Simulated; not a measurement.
# SrCl3: candidate structures

Which of 2 starting structures gives the lowest energy for SrCl3? Each is relaxed alike.

Method: DFT PBE, scalar-relativistic, plane waves, PAW.

**1. Starting point**

Symmetry: P6_3/mmc, No. 194, hexagonal system. Conventional cell: a = 6.340 Å, b = 6.340 Å, c = 5.721 Å, α = 90.00°, β = 90.00°, γ = 120.00°. Sr (site symmetry -6m2) is surrounded by 12 Cl at 3.17 to 3.36 Å. Cl (site symmetry mm2) is surrounded by 8 Cl at 3.05 to 3.43 Å and 4 Sr at 3.17 to 3.36 Å.

As a file:

```
CELL_PARAMETERS angstrom
3.16992 -5.49047 0.00000
3.16992 5.49047 0.00000
0.00000 0.00000 5.72102
ATOMIC_POSITIONS crystal
Sr 0.66667 0.33333 0.25000
Sr 0.33333 0.66667 0.75000
Cl 0.34608 0.17304 0.75000
Cl 0.82696 0.17304 0.75000
Cl 0.82696 0.65392 0.75000
Cl 0.65392 0.82696 0.25000
Cl 0.17304 0.82696 0.25000
Cl 0.17304 0.34608 0.25000
```

This is candidate A: structure listed in a database for this formula (P6_3/mmc, No. 194).

**2. Probe: one point at the start (candidate A)**

Contents of input.yaml:

```yaml
crystal:
  lattice:
    - [3.1699231333, -5.4904677691, 0.0]
    - [3.1699231333, 5.4904677691, 0.0]
    - [0.0, 0.0, 5.721023]
  atoms:
    - { symbol: Sr, position: [0.666666, 0.333334, 0.25] }
    - { symbol: Sr, position: [0.333334, 0.666666, 0.75] }
    - { symbol: Cl, position: [0.346076, 0.173039, 0.75] }
    - { symbol: Cl, position: [0.826961, 0.173039, 0.75] }
    - { symbol: Cl, position: [0.826961, 0.653924, 0.75] }
    - { symbol: Cl, position: [0.653924, 0.826961, 0.25] }
    - { symbol: Cl, position: [0.173039, 0.826961, 0.25] }
    - { symbol: Cl, position: [0.173039, 0.346076, 0.25] }
basis:
  ecutwfc: 420
kpoints:
  mp_grid: { grid: [3, 3, 4] }
hamiltonian:
  xc: pbe
scf:
  occupations: { method: gaussian, width: 0.1 }
  lower_state_search: "off"
output:
  forces: true
  stress: true
  eigenvalues: true
```

Run with:

```console
dft run input.yaml --threads 1 --pin off --max-ram 2560MiB --backend cpu --events-out ev --progress --plain --runs-dir out
```

Standard output, shortened:

```text
[...]
SCF converged after 7 iterations
Free energy (F): -13577.756171 eV
[...]
E sigma→0 (E₀):  -13577.729693 eV
Entropy (-TS):   -0.052955 eV (-6.619 meV/atom)
Fermi energy:    4.344169 eV
[...]
--- Forces (eV/Å), atoms counted from 1 ---
  atom   1  Sr     0.00000000     0.00000000     0.00000000
  atom   2  Sr     0.00000000    -0.00000000    -0.00000000
  atom   3  Cl    -0.02019720     0.01166086    -0.00000000
  atom   4  Cl    -0.00000000    -0.02332171     0.00000000
  atom   5  Cl     0.02019720     0.01166086     0.00000000
  atom   6  Cl     0.02019720    -0.01166086     0.00000000
  atom   7  Cl     0.00000000     0.02332171    -0.00000000
  atom   8  Cl    -0.02019720    -0.01166086    -0.00000000
[...]
--- Stress (GPa, compression-positive) ---
       -0.690874      -0.000000       0.000000
        0.000000      -0.690874      -0.000000
        0.000000      -0.000000      -0.357642
  P = ⅓ Tr σ = -0.5798 GPa (-5.798 kbar)
--- Band table (eV; the first three rows and the last of 9) ---
[...]
```

Wall time 6 s (1 thread of Arm Neoverse V1, shared host); peak memory 0.4 GiB.

The probe gives pressure -0.6 GPa, largest force 0.02 eV/Å, gap on this mesh none (metal). The gap decides the next run's mesh: 6×6×8 points.

(Part 1 of 3 ends here.)
